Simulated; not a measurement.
# CH2F3Si radical: single points with varied inputs, part 2 of 2

Gaussian basis; the settings change from run to run. Earlier steps stand in the parts before.

## (6) wB97X/pcseg-2

Set apart from the defaults: charge +1, multiplicity 1, a grid of angular degree 11, relativity set to scalar.

Contents of in.yaml:

```yaml
crystal:
  periodic: [false, false, false]
  atoms:
    - {symbol: F, position_ang: [-0.060934, -0.866227, 1.621446]}
    - {symbol: C, position_ang: [0.275112, -0.645323, 0.339509]}
    - {symbol: F, position_ang: [0.169845, -1.819196, -0.305566]}
    - {symbol: F, position_ang: [1.579948, -0.312845, 0.331341]}
    - {symbol: Si, position_ang: [-0.829616, 0.724995, -0.470668]}
    - {symbol: H, position_ang: [-0.670077, 1.969657, 0.321592]}
    - {symbol: H, position_ang: [-0.402979, 0.880939, -1.883454]}
basis:
  gaussian: {orbitals: pcseg-2, final_grid: {core_spheres: 5, valence_spheres: 4, degree: 11}}
total_charge: 1
hamiltonian: {xc: {name: wB97X}, pseudopotentials: {relativity: scalar}}
output: {forces: true}
```

Run with:

```sh
dft run in.yaml --threads 4 --pin off --events-out ev --progress --plain --max-ram 10444MiB
```

What it wrote, cut to the lines that bear on the results:

```text
Functional definition: wB97X
  name "wB97X"
  cite "Chai & Head-Gordon, J. Chem. Phys. 128, 084106 (2008) doi:10.1063/1.2834918"
  cite "Becke, J. Chem. Phys. 107, 8554 (1997) doi:10.1063/1.475007"
[...]
  # The coefficients of nought are those of the uniform gas.
[...]
      + exact_x_lr(omega)
[...]
      + integral(e_c_pw_opposite_spin*poly(b97_u_opposite, 1, cos1, cos2, cos3, cos4))
987 factors; their error is unknown
207 factors; integrals over basis functions are off by at most 1.8e-5 eV
[...]
mean field -17110.94861415 eV, -628.8157633525 hartree, gradient 9.0e-5 eV, S^2 0.000000; 0 other end points of the search recorded, 0 dependent functions left out
[...]
reference -17110.94857887 eV, -628.8157620559 hartree; 24, 24 occupied and 158, 158 virtual orbitals, 987 factors
Total energy: -17110.94857887 eV, -628.8157620559 hartree
Relativity: scalar
Atom 0 at    -0.060934    -0.866227     1.621446 Å, force    -0.150820     0.505452    -0.604914 eV/Å
Atom 1 at     0.275112    -0.645323     0.339509 Å, force     0.417716    -2.648032     1.356550 eV/Å
Atom 2 at     0.169845    -1.819196    -0.305566 Å, force    -0.215469     0.769435    -0.069251 eV/Å
Atom 3 at     1.579948    -0.312845     0.331341 Å, force    -1.191018     0.750651    -0.512726 eV/Å
Atom 4 at    -0.829616     0.724995    -0.470668 Å, force     3.347189     1.083009    -0.129562 eV/Å
Atom 5 at    -0.670077     1.969657     0.321592 Å, force    -1.118566    -0.169795     0.102546 eV/Å
Atom 6 at    -0.402979     0.880939    -1.883454 Å, force    -1.089031    -0.290720    -0.142643 eV/Å
Dipole moment:    -1.138927     1.182784    -0.721639 e Å
```

It took 1.6 s on 4 threads of Intel Xeon Platinum 8488C, shared host; peak memory 0.43 GiB.

Largest force 3.520 eV/Å.

## (7) LC-wPBE/x2c-TZVPPall

Options: charge +1, multiplicity 1.

Edit in.yaml of step 6 so:

```diff
@@ -11,5 +11,4 @@
 basis:
-  gaussian: {orbitals: pcseg-2, final_grid: {core_spheres: 5, valence_spheres: 4, degree: 11}}
+  gaussian: {orbitals: x2c-TZVPPall}
 total_charge: 1
-hamiltonian: {xc: {name: wB97X}, pseudopotentials: {relativity: scalar}}
-output: {forces: true}
+hamiltonian: {xc: {name: LC-wPBE}}
```

The command is unchanged.

What it wrote, cut to the lines that bear on the results:

```text
Functional definition: LC-wPBE
  name "LC-wPBE"
  cite "Vydrov & Scuseria, J. Chem. Phys. 125, 234109 (2006) doi:10.1063/1.2409292"
  cite "Heyd & Scuseria, J. Chem. Phys. 120, 7274 (2004) doi:10.1063/1.1668634"
  cite "Ernzerhof & Perdew, J. Chem. Phys. 109, 3313 (1998) doi:10.1063/1.476928"
  cite "Perdew, Burke & Ernzerhof, Phys. Rev. Lett. 77, 3865 (1996) doi:10.1103/PhysRevLett.77.3865"
  parent pbe
[...]
1068 factors; their error is unknown
307 factors; integrals over basis functions are off by at most 2.7e-5 eV
[...]
mean field -17107.56547376 eV, -628.6914352365 hartree, gradient 5.0e-5 eV, S^2 0.000000; 0 other end points of the search recorded, 0 dependent functions left out
reference -17107.56547377 eV, -628.6914352367 hartree; 24, 24 occupied and 170, 170 virtual orbitals, 1068 factors
Total energy: -17107.56547377 eV, -628.6914352367 hartree
Relativity: scalar
```

Run time: 1.2 s. Hardware: 4 threads of Intel Xeon Platinum 8488C, shared host; peak memory 0.29 GiB.

## (8) PBE/ANO-RCC-VTZP

This run has a point charge of 2.00 e beside it.

Edit in.yaml of step 7 so:

```diff
@@ -11,4 +11,4 @@
 basis:
-  gaussian: {orbitals: x2c-TZVPPall}
-total_charge: 1
-hamiltonian: {xc: {name: LC-wPBE}}
+  gaussian: {orbitals: ANO-RCC-VTZP, point_charges: [{charge: 2.00, position_ang: [4.156, 0.827, 0.102]}]}
+magnetization: {spin_polarized: true, initial_magnetization: 1}
+hamiltonian: {xc: {name: PBE}}
```

The command is unchanged.

What it wrote:

```text
Functional definition: PBE
  name "PBE"
  cite "Perdew, Burke & Ernzerhof, Phys. Rev. Lett. 77, 3865 (1996) doi:10.1103/PhysRevLett.77.3865"
  parent pbe
  parameter kappa = 0.804
  parameter beta = 0.06672455060314922
  exchange = pbe_x(kappa = kappa, mu = beta*pi^2/3)
  correlation = pbe_c(beta = beta)
1313 factors; their error is unknown
mean field evaluation 1: about -17108.5228 eV, gradient 3.3e1 eV
mean field evaluation 2: about -17070.8049 eV, gradient 9.7e1 eV
mean field evaluation 4: about -17113.1543 eV, gradient 8.9e0 eV
mean field evaluation 8: about -17113.4811 eV, gradient 1.3e-1 eV
mean field evaluation 16: about -17113.4447 eV, gradient 3.3e-4 eV
mean field -17113.44468163 eV, -628.9074921405 hartree, gradient 1.9e-5 eV, S^2 0.753274; 1 other end points of the search recorded, 0 dependent functions left out
reference -17113.44475132 eV, -628.9074947015 hartree; 25, 24 occupied and 157, 158 virtual orbitals, 1313 factors
Total energy: -17113.44475132 eV, -628.9074947015 hartree
Relativity: scalar
```

It took 3.1 s on 4 threads of Intel Xeon Platinum 8488C, shared host; peak memory 0.34 GiB.

⟨S²⟩ 0.753.

## (9) B3LYP/6-31G*

Set apart from the defaults: restricted open-shell orbitals, atoms shaken by 0.03 Å, D3(BJ) dispersion, high accuracy.

Contents of in.yaml:

```yaml
crystal:
  periodic: [false, false, false]
  atoms:
    - {symbol: F, position_ang: [-0.121822, -0.886919, 1.653588]}
    - {symbol: C, position_ang: [0.237485, -0.718590, 0.387836]}
    - {symbol: F, position_ang: [0.141059, -1.783778, -0.340824]}
    - {symbol: F, position_ang: [1.593838, -0.371519, 0.309820]}
    - {symbol: Si, position_ang: [-0.770944, 0.698199, -0.463217]}
    - {symbol: H, position_ang: [-0.631545, 1.955592, 0.276475]}
    - {symbol: H, position_ang: [-0.387754, 0.892098, -1.901208]}
basis:
  gaussian: {orbitals: "6-31G*"}
magnetization: {spin_polarized: false, initial_magnetization: 1}
hamiltonian: {xc: {name: B3LYP}, dispersion: d3bj}
accuracy: high
output: {forces: true}
```

Same command.

What it wrote, cut to the lines that bear on the results:

```text
Functional definition: B3LYP
  name "B3LYP"
  cite "Stephens, Devlin, Chabalowski & Frisch, J. Phys. Chem. 98, 11623 (1994) doi:10.1021/j100096a001"
  cite "Becke, Phys. Rev. A 38, 3098 (1988) doi:10.1103/PhysRevA.38.3098"
  cite "Lee, Yang & Parr, Phys. Rev. B 37, 785 (1988) doi:10.1103/PhysRevB.37.785"
  cite "Vosko, Wilk & Nusair, Can. J. Phys. 58, 1200 (1980) doi:10.1139/p80-159"
[...]
1816 factors; integrals over basis functions are off by at most 3.9e-9 eV
[...]
mean field -17095.61977339 eV, -628.2524388448 hartree, gradient 5.7e-8 eV, S^2 0.750000; 0 other end points of the search recorded, 0 dependent functions left out
[...]
reference -17095.61980695 eV, -628.2524400781 hartree; 25, 24 occupied and 58, 59 virtual orbitals, 1816 factors
Total energy: -17095.82895628 eV, -628.2601261741 hartree
Atom 0 at    -0.121822    -0.886919     1.653588 Å, force     0.251827    -0.739326     0.613986 eV/Å
Atom 1 at     0.237485    -0.718590     0.387836 Å, force     1.064166     3.458821    -1.083095 eV/Å
Atom 2 at     0.141059    -1.783778    -0.340824 Å, force    -0.458438    -2.717884    -0.522551 eV/Å
Atom 3 at     1.593838    -0.371519     0.309820 Å, force    -0.645993    -0.189535     0.791606 eV/Å
Atom 4 at    -0.770944     0.698199    -0.463217 Å, force    -0.392122     0.029943    -0.319694 eV/Å
Atom 5 at    -0.631545     1.955592     0.276475 Å, force     0.098340     0.328513     0.259017 eV/Å
Atom 6 at    -0.387754     0.892098    -1.901208 Å, force     0.082221    -0.170531     0.260731 eV/Å
Dipole moment:    -0.196847     0.126639    -0.088250 e Å
```

Wall time 2.9 s (4 threads of Intel Xeon Platinum 8488C, shared host); peak memory 0.51 GiB.

Largest force 3.777 eV/Å, dipole 1.20 D.

## (10) CCSD(T)/cc-pVDZ

Options: a grid of angular degree 11, relativity set to none, correlated electrons set to all, 4 DIIS vectors.

Contents of in.yaml:

```yaml
crystal:
  periodic: [false, false, false]
  atoms:
    - {symbol: F, position_ang: [-0.060934, -0.866227, 1.621446]}
    - {symbol: C, position_ang: [0.275112, -0.645323, 0.339509]}
    - {symbol: F, position_ang: [0.169845, -1.819196, -0.305566]}
    - {symbol: F, position_ang: [1.579948, -0.312845, 0.331341]}
    - {symbol: Si, position_ang: [-0.829616, 0.724995, -0.470668]}
    - {symbol: H, position_ang: [-0.670077, 1.969657, 0.321592]}
    - {symbol: H, position_ang: [-0.402979, 0.880939, -1.883454]}
basis:
  gaussian: {orbitals: cc-pVDZ, final_grid: {core_spheres: 5, valence_spheres: 4, degree: 11}}
magnetization: {spin_polarized: true, initial_magnetization: 1}
hamiltonian: {xc: {name: HF}, pseudopotentials: {relativity: none}}
correlation: {method: ccsd_t, electrons: all, diis_vectors: 4}
```

Same command.

What it wrote, cut to the lines that bear on the results:

```text
Functional definition: HF
  name "HF"
  cite "Fock, Z. Phys. 61, 126 (1930) doi:10.1007/BF01340294"
  parent pbe
[...]
789 factors; integrals over basis functions are off by at most 1.0e-3 eV
[...]
mean field -17041.09375676 eV, -626.2486446929 hartree, gradient 3.5e-6 eV, S^2 0.753660; 0 other end points of the search recorded, 0 dependent functions left out
reference -17041.09375676 eV, -626.2486446929 hartree; 25, 24 occupied and 59, 60 virtual orbitals, 789 factors
second order -21.29157366 eV of doubles, -0.00000000 eV of singles
cycle   1  -21.43997701 eV  change   -1.5e-1 eV  update   1.0e-1
[...]
cycle  11  -22.06476240 eV  change   -3.4e-5 eV  update   1.9e-5
perturbative correction -0.47311231 eV, -0.0173865566 hartree
Total energy: -17063.63163147 eV, -627.0768963115 hartree
```

It took 16 s on 4 threads of Intel Xeon Platinum 8488C, shared host; peak memory 0.92 GiB.

⟨S²⟩ 0.754, T1 0.011.

## (11) The runs in one table

| level | charge | multiplicity | geometry | functions | energy (eV) | time |
| --- | --- | --- | --- | --- | --- | --- |
| HSE06/pcseg-2 | 0 | 2 | relaxed | 182 | -17087.640 | 2.8 s |
| r2SCAN/cc-pVTZ | -1 | 1 | relaxed | 182 | -17096.773 | 1.6 s |
| B2PLYP/def2-TZVPP | 0 | 2 | shaken | 194 | -17090.060 | 29 s |
| B97M-V/def2-SVP | -1 | 1 | scaled | 84 | -17080.896 | 9 s |
| wB97X/pcseg-2 | 1 | 1 | relaxed | 182 | -17110.949 | 1.6 s |
| LC-wPBE/x2c-TZVPPall | 1 | 1 | relaxed | 194 | -17107.565 | 1.2 s |
| PBE/ANO-RCC-VTZP | 0 | 2 | relaxed, point charge | 182 | -17113.445 | 3.1 s |
| B3LYP/6-31G* | 0 | 2 | shaken | 83 | -17095.829 | 2.9 s |
| CCSD(T)/cc-pVDZ | 0 | 2 | relaxed | 84 | -17063.632 | 16 s |

## (12) Summary of results

This closing draws on all 2 parts.

| quantity | value |
| --- | --- |
| runs | 9 |
| quickest | LC-wPBE/x2c-TZVPPall, 1.2 s |
| slowest | B2PLYP/def2-TZVPP, 29 s |
| spread of total energies, same state and geometry | 24.0 eV |

In words: Run time spans a factor of 23, from LC-wPBE/x2c-TZVPPall to B2PLYP/def2-TZVPP. The jobs differ in tasks and options as well as level. Total energies at one charge and spin differ by 24 eV between levels, so only differences within one level mean anything. At the PBE0-D4/def2-TZVP geometry and in the same state, runs without warnings or point charges leave forces up to 0.05 eV/Å (HSE06/pcseg-2), against 6.9 eV/Å where the atoms were moved.
